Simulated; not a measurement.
# AlGaHO (doublet): one geometry, many settings

What do other methods and options give for AlGaHO (doublet) at this geometry, and how long do they take?

Program: an electronic-structure code, Gaussian basis. Level of theory: the settings change from run to run. These are calculated values, not measurements.

26 further runs of the same task are left out: 5 for a known fault of the program, 13 that didn't finish, 8 set aside as unsound or not needed. Runs told in other sessions of the task aren't counted.

### Step 1. The system

The geometry is a PBE0/def2-TZVP stationary point (not a proven minimum) of the parent state, kept for this charge and spin. No spin-orbit coupling is included. The filled d shell of Ga may be among the frozen orbitals whatever the setting's name suggests.

4 atoms, charge 0, spin multiplicity 2.

Atoms are counted from 1 here; the program's logs count them from 0.

Bond lengths: Al1–Ga2 2.392 Å, Al1–H4 1.590 Å, Ga2–O3 1.833 Å. Angles: Ga2–Al1–H4 122.6°, Al1–Ga2–O3 162.4°.

### Step 2. CISD/def2-SVP

in.yaml

```yaml
crystal:
  periodic: [false, false, false]
  atoms:
    - {symbol: Al, position_ang: [0.000000, -0.205088, 2.032524]}
    - {symbol: Ga, position_ang: [0.000000, 0.111802, -0.338783]}
    - {symbol: O, position_ang: [0.000000, -0.204871, -2.144071]}
    - {symbol: H, position_ang: [0.000000, 1.008195, 3.059873]}
basis:
  gaussian: {orbitals: def2-SVP}
magnetization: {spin_polarized: false, initial_magnetization: 1}
correlation: {active_space: {ras: {orbitals: [11, 1, 42], electrons: 23, max_holes: 2, max_particles: 2}, fixed_orbitals: true}}
scf: {lower_state_search: off}
output: {forces: true}
```

Started as:

```
$ dft run in.yaml --threads 1 --pin off --events-out ev --progress --plain --max-ram 2393MiB
```

Log:

```text
Functional definition: HF
  name "HF"
  cite "Fock, Z. Phys. 61, 126 (1930) doi:10.1007/BF01340294"
  parent pbe
  exchange = exact_x
  correlation = 0
these checks for a lower state are left out or cut short: starts, cluster_reference, orbital_swaps, neighbouring_geometries, increment
656 factors; integrals over basis functions are off by at most 8.0e-4 eV
mean field evaluation 1: about -60946.6627 eV, gradient 5.7e1 eV
mean field evaluation 2: about -60946.6646 eV, gradient 5.7e1 eV
mean field evaluation 4: about -60955.0566 eV, gradient 1.7e1 eV
mean field evaluation 8: about -60956.5478 eV, gradient 5.2e-1 eV
mean field evaluation 16: about -60956.5515 eV, gradient 4.5e-6 eV
mean field -60956.55152628 eV, -2240.1119507561 hartree, gradient 4.5e-6 eV, S^2 0.750000; 0 other end points of the search recorded, 0 dependent functions left out
reference -60956.55152628 eV, -2240.1119507561 hartree; 27, 26 occupied and 42, 43 virtual orbitals, 656 factors
state -60967.65512326 eV, -2240.5200004188 hartree
the calculation of the forces begins
Total energy: -60967.65512326 eV, -2240.5200004188 hartree
Atom 0 at     0.000000    -0.205088     2.032524 Å, force     0.000000     0.062787     1.205445 eV/Å
Atom 1 at     0.000000     0.111802    -0.338783 Å, force     0.000000    -0.970835    -6.482930 eV/Å
Atom 2 at     0.000000    -0.204871    -2.144071 Å, force    -0.000000     1.044830     5.400295 eV/Å
Atom 3 at     0.000000     1.008195     3.059873 Å, force    -0.000000    -0.136782    -0.122810 eV/Å
Dipole moment:    -0.000000     0.064980     1.347737 e Å
Checks for a lower state left out: starts, cluster_reference, orbital_swaps, neighbouring_geometries, increment
```

It took 72 s on 1 thread of Arm Neoverse V2, shared host; peak memory 0.47 GiB.

From the report: 279,190 determinants.

### Step 3. MRCISD+Q(relaxed)(3,8)/STO-3G

in.yaml

```yaml
crystal:
  periodic: [false, false, false]
  atoms:
    - {symbol: Al, position_ang: [0.000000, -0.205088, 2.032524]}
    - {symbol: Ga, position_ang: [0.000000, 0.111802, -0.338783]}
    - {symbol: O, position_ang: [0.000000, -0.204871, -2.144071]}
    - {symbol: H, position_ang: [0.000000, 1.008195, 3.059873]}
basis:
  gaussian: {orbitals: STO-3G}
magnetization: {spin_polarized: false, initial_magnetization: 1}
correlation: {method: fic_mrcisd_q_relaxed, electrons: all, active_space: {window: {electrons: 3, orbitals: 8}, states: [{multiplicity: 2, weights: [0.5, 1]}, {multiplicity: 4, weights: [1]}]}}
```

The command is unchanged.

Log:

```text
Functional definition: HF
  name "HF"
  cite "Fock, Z. Phys. 61, 126 (1930) doi:10.1007/BF01340294"
  parent pbe
  exchange = exact_x
  correlation = 0
480 factors; integrals over basis functions are off by at most 4.3e-8 eV
mean field evaluation 1: about -60237.5412 eV, gradient 4.3e1 eV
mean field evaluation 2: about -60237.5732 eV, gradient 4.3e1 eV
mean field evaluation 4: about -60249.7868 eV, gradient 7.4e0 eV
mean field evaluation 8: about -60250.3463 eV, gradient 7.4e-1 eV
mean field evaluation 16: about -60250.4088 eV, gradient 5.0e-1 eV
mean field evaluation 32: about -60250.7898 eV, gradient 1.1e-3 eV
mean field evaluation 64: about -60253.0485 eV, gradient 3.7e-1 eV
mean field evaluation 96: about -60253.0850 eV, gradient 1.8e-1 eV
mean field evaluation 128: about -60253.0742 eV, gradient 2.4e-1 eV
mean field evaluation 160: about -60253.0851 eV, gradient 3.1e-2 eV
mean field evaluation 192: about -60243.8143 eV, gradient 7.9e0 eV
mean field evaluation 224: about -60253.0925 eV, gradient 7.0e-2 eV
mean field evaluation 256: about -60250.3765 eV, gradient 1.3e-3 eV
mean field evaluation 288: about -60250.7496 eV, gradient 9.9e-2 eV
mean field -60253.08554861 eV, -2214.2600529033 hartree, gradient 2.6e-6 eV, S^2 0.750000; 18 other end points of the search recorded, 0 dependent functions left out
reference -60253.08554861 eV, -2214.2600529033 hartree; 27, 26 occupied and 6, 7 virtual orbitals, 480 factors
state -60254.72997838 eV, -2214.3204845824 hartree
state -60254.62196893 eV, -2214.3165153084 hartree
contracted CI cycle   1: correlation 0.00000000 eV, 0.0000000000 hartree, residual 1.15e1 eV
contracted CI cycle   2: correlation -2.68378886 eV, -0.0986274213 hartree, residual 3.69e0 eV
contracted CI cycle   3: correlation -3.17121081 eV, -0.1165398477 hartree, residual 2.14e0 eV
contracted CI cycle   4: correlation -3.35040955 eV, -0.1231252800 hartree, residual 1.86e0 eV
contracted CI cycle   5: correlation -3.49093307 eV, -0.1282894239 hartree, residual 1.48e0 eV
contracted CI cycle   6: correlation -3.56062290 eV, -0.1308504781 hartree, residual 8.52e-1 eV
contracted CI cycle   7: correlation -3.57673623 eV, -0.1314426320 hartree, residual 5.51e-1 eV
contracted CI cycle   8: correlation -3.58547568 eV, -0.1317638010 hartree, residual 3.41e-1 eV
contracted CI cycle   9: correlation -3.58838347 eV, -0.1318706603 hartree, residual 1.96e-1 eV
contracted CI cycle  10: correlation -3.58937345 eV, -0.1319070415 hartree, residual 1.31e-1 eV
contracted CI cycle  11: correlation -3.58982136 eV, -0.1319235016 hartree, residual 7.77e-2 eV
contracted CI cycle  12: correlation -3.58998555 eV, -0.1319295354 hartree, residual 4.88e-2 eV
contracted CI cycle  13: correlation -3.59006028 eV, -0.1319322817 hartree, residual 3.31e-2 eV
contracted CI cycle  14: correlation -3.59009299 eV, -0.1319334840 hartree, residual 2.57e-2 eV
contracted CI cycle  15: correlation -3.59011396 eV, -0.1319342546 hartree, residual 1.98e-2 eV
contracted CI cycle  16: correlation -3.59012674 eV, -0.1319347243 hartree, residual 1.45e-2 eV
contracted CI cycle  17: correlation -3.59013243 eV, -0.1319349334 hartree, residual 1.21e-2 eV
contracted CI cycle  18: correlation -3.59013678 eV, -0.1319350931 hartree, residual 1.06e-2 eV
contracted CI cycle  19: correlation -3.59014047 eV, -0.1319352287 hartree, residual 8.28e-3 eV
contracted CI cycle  20: correlation -3.59014292 eV, -0.1319353188 hartree, residual 6.60e-3 eV
contracted CI cycle  21: correlation -3.59014417 eV, -0.1319353647 hartree, residual 4.26e-3 eV
contracted CI cycle  22: correlation -3.59014463 eV, -0.1319353817 hartree, residual 2.80e-3 eV
contracted CI cycle  23: correlation -3.59014480 eV, -0.1319353878 hartree, residual 1.68e-3 eV
state -60254.72997838 eV, -2214.3204845824 hartree; corrected -60259.66516428 eV, -2214.5018493192 hartree
contracted CI cycle   1: correlation 0.00000000 eV, 0.0000000000 hartree, residual 1.14e1 eV
contracted CI cycle   2: correlation -2.60272595 eV, -0.0956484146 hartree, residual 3.53e0 eV
contracted CI cycle   3: correlation -3.06521043 eV, -0.1126444056 hartree, residual 1.95e0 eV
contracted CI cycle   4: correlation -3.23599019 eV, -0.1189204459 hartree, residual 1.80e0 eV
contracted CI cycle   5: correlation -3.35988687 eV, -0.1234735650 hartree, residual 1.44e0 eV
contracted CI cycle   6: correlation -3.42137861 eV, -0.1257333447 hartree, residual 8.14e-1 eV
contracted CI cycle   7: correlation -3.44104733 eV, -0.1264561570 hartree, residual 5.01e-1 eV
contracted CI cycle   8: correlation -3.44715325 eV, -0.1266805453 hartree, residual 3.72e-1 eV
contracted CI cycle   9: correlation -3.45151591 eV, -0.1268408701 hartree, residual 2.51e-1 eV
contracted CI cycle  10: correlation -3.45381128 eV, -0.1269252235 hartree, residual 1.94e-1 eV
contracted CI cycle  11: correlation -3.45482375 eV, -0.1269624310 hartree, residual 1.35e-1 eV
contracted CI cycle  12: correlation -3.45528085 eV, -0.1269792291 hartree, residual 8.97e-2 eV
contracted CI cycle  13: correlation -3.45551444 eV, -0.1269878134 hartree, residual 5.35e-2 eV
contracted CI cycle  14: correlation -3.45559780 eV, -0.1269908770 hartree, residual 3.08e-2 eV
contracted CI cycle  15: correlation -3.45562618 eV, -0.1269919196 hartree, residual 2.00e-2 eV
contracted CI cycle  16: correlation -3.45563577 eV, -0.1269922723 hartree, residual 1.16e-2 eV
contracted CI cycle  17: correlation -3.45563913 eV, -0.1269923956 hartree, residual 8.03e-3 eV
contracted CI cycle  18: correlation -3.45564068 eV, -0.1269924527 hartree, residual 6.38e-3 eV
contracted CI cycle  19: correlation -3.45564186 eV, -0.1269924959 hartree, residual 5.51e-3 eV
contracted CI cycle  20: correlation -3.45564299 eV, -0.1269925375 hartree, residual 5.06e-3 eV
contracted CI cycle  21: correlation -3.45564386 eV, -0.1269925697 hartree, residual 4.05e-3 eV
contracted CI cycle  22: correlation -3.45564433 eV, -0.1269925869 hartree, residual 2.60e-3 eV
state -60254.62196893 eV, -2214.3165153084 hartree; corrected -60259.30575893 eV, -2214.4886414163 hartree
state -60254.74459814 eV, -2214.3210218490 hartree
contracted CI cycle   1: correlation 0.00000000 eV, 0.0000000000 hartree, residual 1.15e1 eV
contracted CI cycle   2: correlation -2.67522209 eV, -0.0983125986 hartree, residual 3.70e0 eV
contracted CI cycle   3: correlation -3.15760516 eV, -0.1160398493 hartree, residual 2.24e0 eV
contracted CI cycle   4: correlation -3.33499098 eV, -0.1225586578 hartree, residual 1.89e0 eV
contracted CI cycle   5: correlation -3.49732414 eV, -0.1285242914 hartree, residual 1.61e0 eV
contracted CI cycle   6: correlation -3.58946122 eV, -0.1319102669 hartree, residual 8.85e-1 eV
contracted CI cycle   7: correlation -3.61289217 eV, -0.1327713384 hartree, residual 4.70e-1 eV
contracted CI cycle   8: correlation -3.61897243 eV, -0.1329947837 hartree, residual 2.57e-1 eV
contracted CI cycle   9: correlation -3.62079854 eV, -0.1330618920 hartree, residual 1.51e-1 eV
contracted CI cycle  10: correlation -3.62142423 eV, -0.1330848856 hartree, residual 8.75e-2 eV
contracted CI cycle  11: correlation -3.62163847 eV, -0.1330927589 hartree, residual 5.48e-2 eV
contracted CI cycle  12: correlation -3.62173491 eV, -0.1330963030 hartree, residual 3.47e-2 eV
contracted CI cycle  13: correlation -3.62177215 eV, -0.1330976717 hartree, residual 2.45e-2 eV
contracted CI cycle  14: correlation -3.62179003 eV, -0.1330983288 hartree, residual 1.74e-2 eV
contracted CI cycle  15: correlation -3.62179918 eV, -0.1330986651 hartree, residual 1.19e-2 eV
contracted CI cycle  16: correlation -3.62180313 eV, -0.1330988100 hartree, residual 8.32e-3 eV
contracted CI cycle  17: correlation -3.62180519 eV, -0.1330988857 hartree, residual 6.33e-3 eV
contracted CI cycle  18: correlation -3.62180635 eV, -0.1330989282 hartree, residual 4.75e-3 eV
contracted CI cycle  19: correlation -3.62180705 eV, -0.1330989541 hartree, residual 3.75e-3 eV
contracted CI cycle  20: correlation -3.62180748 eV, -0.1330989700 hartree, residual 2.52e-3 eV
state -60254.74459814 eV, -2214.3210218490 hartree; corrected -60259.82766845 eV, -2214.5078212374 hartree
state -60254.88136139 eV, -2214.3260478056 hartree
state -60254.30061950 eV, -2214.3047059348 hartree
contracted CI cycle   1: correlation 0.00000000 eV, 0.0000000000 hartree, residual 1.20e1 eV
contracted CI cycle   2: correlation -3.04969841 eV, -0.1120743493 hartree, residual 4.32e0 eV
contracted CI cycle   3: correlation -3.63645325 eV, -0.1336371922 hartree, residual 2.72e0 eV
contracted CI cycle   4: correlation -3.85196643 eV, -0.1415571555 hartree, residual 1.48e0 eV
contracted CI cycle   5: correlation -3.92806525 eV, -0.1443537355 hartree, residual 1.03e0 eV
contracted CI cycle   6: correlation -3.96016048 eV, -0.1455332134 hartree, residual 6.46e-1 eV
contracted CI cycle   7: correlation -3.97219494 eV, -0.1459754718 hartree, residual 3.70e-1 eV
contracted CI cycle   8: correlation -3.97622279 eV, -0.1461234924 hartree, residual 2.16e-1 eV
contracted CI cycle   9: correlation -3.97786116 eV, -0.1461837013 hartree, residual 1.47e-1 eV
contracted CI cycle  10: correlation -3.97862966 eV, -0.1462119433 hartree, residual 9.80e-2 eV
contracted CI cycle  11: correlation -3.97891524 eV, -0.1462224382 hartree, residual 6.04e-2 eV
contracted CI cycle  12: correlation -3.97901524 eV, -0.1462261129 hartree, residual 3.36e-2 eV
contracted CI cycle  13: correlation -3.97905011 eV, -0.1462273945 hartree, residual 2.18e-2 eV
contracted CI cycle  14: correlation -3.97906461 eV, -0.1462279273 hartree, residual 1.42e-2 eV
contracted CI cycle  15: correlation -3.97907040 eV, -0.1462281400 hartree, residual 1.01e-2 eV
contracted CI cycle  16: correlation -3.97907347 eV, -0.1462282528 hartree, residual 7.27e-3 eV
contracted CI cycle  17: correlation -3.97907502 eV, -0.1462283100 hartree, residual 5.15e-3 eV
contracted CI cycle  18: correlation -3.97907583 eV, -0.1462283397 hartree, residual 3.86e-3 eV
contracted CI cycle  19: correlation -3.97907631 eV, -0.1462283571 hartree, residual 2.86e-3 eV
state -60254.88136139 eV, -2214.3260478056 hartree; corrected -60259.94470384 eV, -2214.5121222087 hartree
contracted CI cycle   1: correlation 0.00000000 eV, 0.0000000000 hartree, residual 1.16e1 eV
contracted CI cycle   2: correlation -2.92431265 eV, -0.1074665076 hartree, residual 4.00e0 eV
contracted CI cycle   3: correlation -3.41240213 eV, -0.1254034652 hartree, residual 2.15e0 eV
contracted CI cycle   4: correlation -3.55045263 eV, -0.1304767276 hartree, residual 1.38e0 eV
contracted CI cycle   5: correlation -3.63249398 eV, -0.1334916915 hartree, residual 1.21e0 eV
contracted CI cycle   6: correlation -3.68135595 eV, -0.1352873357 hartree, residual 9.06e-1 eV
contracted CI cycle   7: correlation -3.70924381 eV, -0.1363121959 hartree, residual 6.47e-1 eV
contracted CI cycle   8: correlation -3.72145958 eV, -0.1367611172 hartree, residual 4.09e-1 eV
contracted CI cycle   9: correlation -3.72699225 eV, -0.1369644389 hartree, residual 2.78e-1 eV
contracted CI cycle  10: correlation -3.72939111 eV, -0.1370525953 hartree, residual 1.67e-1 eV
contracted CI cycle  11: correlation -3.73025923 eV, -0.1370844984 hartree, residual 1.12e-1 eV
contracted CI cycle  12: correlation -3.73068747 eV, -0.1371002356 hartree, residual 7.23e-2 eV
contracted CI cycle  13: correlation -3.73087235 eV, -0.1371070300 hartree, residual 5.16e-2 eV
contracted CI cycle  14: correlation -3.73095546 eV, -0.1371100842 hartree, residual 3.21e-2 eV
contracted CI cycle  15: correlation -3.73098766 eV, -0.1371112674 hartree, residual 2.07e-2 eV
contracted CI cycle  16: correlation -3.73100040 eV, -0.1371117358 hartree, residual 1.39e-2 eV
contracted CI cycle  17: correlation -3.73100674 eV, -0.1371119686 hartree, residual 1.01e-2 eV
contracted CI cycle  18: correlation -3.73101033 eV, -0.1371121007 hartree, residual 8.30e-3 eV
contracted CI cycle  19: correlation -3.73101251 eV, -0.1371121809 hartree, residual 5.88e-3 eV
contracted CI cycle  20: correlation -3.73101354 eV, -0.1371122185 hartree, residual 4.21e-3 eV
contracted CI cycle  21: correlation -3.73101405 eV, -0.1371122374 hartree, residual 3.34e-3 eV
contracted CI cycle  22: correlation -3.73101441 eV, -0.1371122505 hartree, residual 2.66e-3 eV
contracted CI cycle  23: correlation -3.73101462 eV, -0.1371122584 hartree, residual 2.06e-3 eV
state -60254.30061950 eV, -2214.3047059348 hartree; corrected -60259.33921428 eV, -2214.4898708776 hartree
state -60254.40348891 eV, -2214.3084863159 hartree
contracted CI cycle   1: correlation 0.00000000 eV, 0.0000000000 hartree, residual 1.15e1 eV
contracted CI cycle   2: correlation -2.89970497 eV, -0.1065621923 hartree, residual 3.98e0 eV
contracted CI cycle   3: correlation -3.36177345 eV, -0.1235428954 hartree, residual 2.19e0 eV
contracted CI cycle   4: correlation -3.50299867 eV, -0.1287328269 hartree, residual 1.36e0 eV
contracted CI cycle   5: correlation -3.58858023 eV, -0.1318778911 hartree, residual 1.18e0 eV
contracted CI cycle   6: correlation -3.63870384 eV, -0.1337198996 hartree, residual 9.25e-1 eV
contracted CI cycle   7: correlation -3.66627000 eV, -0.1347329375 hartree, residual 6.31e-1 eV
contracted CI cycle   8: correlation -3.67963415 eV, -0.1352240608 hartree, residual 4.18e-1 eV
contracted CI cycle   9: correlation -3.68529809 eV, -0.1354322067 hartree, residual 2.68e-1 eV
contracted CI cycle  10: correlation -3.68762251 eV, -0.1355176278 hartree, residual 1.72e-1 eV
contracted CI cycle  11: correlation -3.68854869 eV, -0.1355516642 hartree, residual 1.00e-1 eV
contracted CI cycle  12: correlation -3.68886619 eV, -0.1355633320 hartree, residual 6.57e-2 eV
contracted CI cycle  13: correlation -3.68900390 eV, -0.1355683928 hartree, residual 3.99e-2 eV
contracted CI cycle  14: correlation -3.68905371 eV, -0.1355702232 hartree, residual 2.73e-2 eV
contracted CI cycle  15: correlation -3.68907431 eV, -0.1355709803 hartree, residual 1.78e-2 eV
contracted CI cycle  16: correlation -3.68908394 eV, -0.1355713344 hartree, residual 1.27e-2 eV
contracted CI cycle  17: correlation -3.68908875 eV, -0.1355715110 hartree, residual 9.03e-3 eV
contracted CI cycle  18: correlation -3.68909170 eV, -0.1355716194 hartree, residual 6.86e-3 eV
contracted CI cycle  19: correlation -3.68909293 eV, -0.1355716646 hartree, residual 3.77e-3 eV
contracted CI cycle  20: correlation -3.68909332 eV, -0.1355716790 hartree, residual 2.61e-3 eV
contracted CI cycle  21: correlation -3.68909354 eV, -0.1355716869 hartree, residual 1.95e-3 eV
contracted CI cycle  22: correlation -3.68909366 eV, -0.1355716915 hartree, residual 1.58e-3 eV
contracted CI cycle  23: correlation -3.68909373 eV, -0.1355716941 hartree, residual 1.21e-3 eV
contracted CI cycle  24: correlation -3.68909377 eV, -0.1355716957 hartree, residual 8.89e-4 eV
state -60254.40348891 eV, -2214.3084863159 hartree; corrected -60259.38531312 eV, -2214.4915649786 hartree
state -60254.72997838 eV, -2214.3204845824 hartree; corrected -60259.66516428 eV, -2214.5018493192 hartree
state -60254.62196893 eV, -2214.3165153084 hartree; corrected -60259.30575893 eV, -2214.4886414163 hartree
state -60254.74459814 eV, -2214.3210218490 hartree; corrected -60259.82766845 eV, -2214.5078212374 hartree
Total energy: -60259.58640381 eV, -2214.4989549253 hartree
```

It took 43 s on 1 thread of Arm Neoverse V2, shared host; peak memory 0.32 GiB.

From the report: 104 determinants; active occupations (of the averaged states) 1.02, 1.00, 0.98, 0.00, 0.00, 0.00, 0.00, 0.00.

(Part 1 of 2 ends here.)
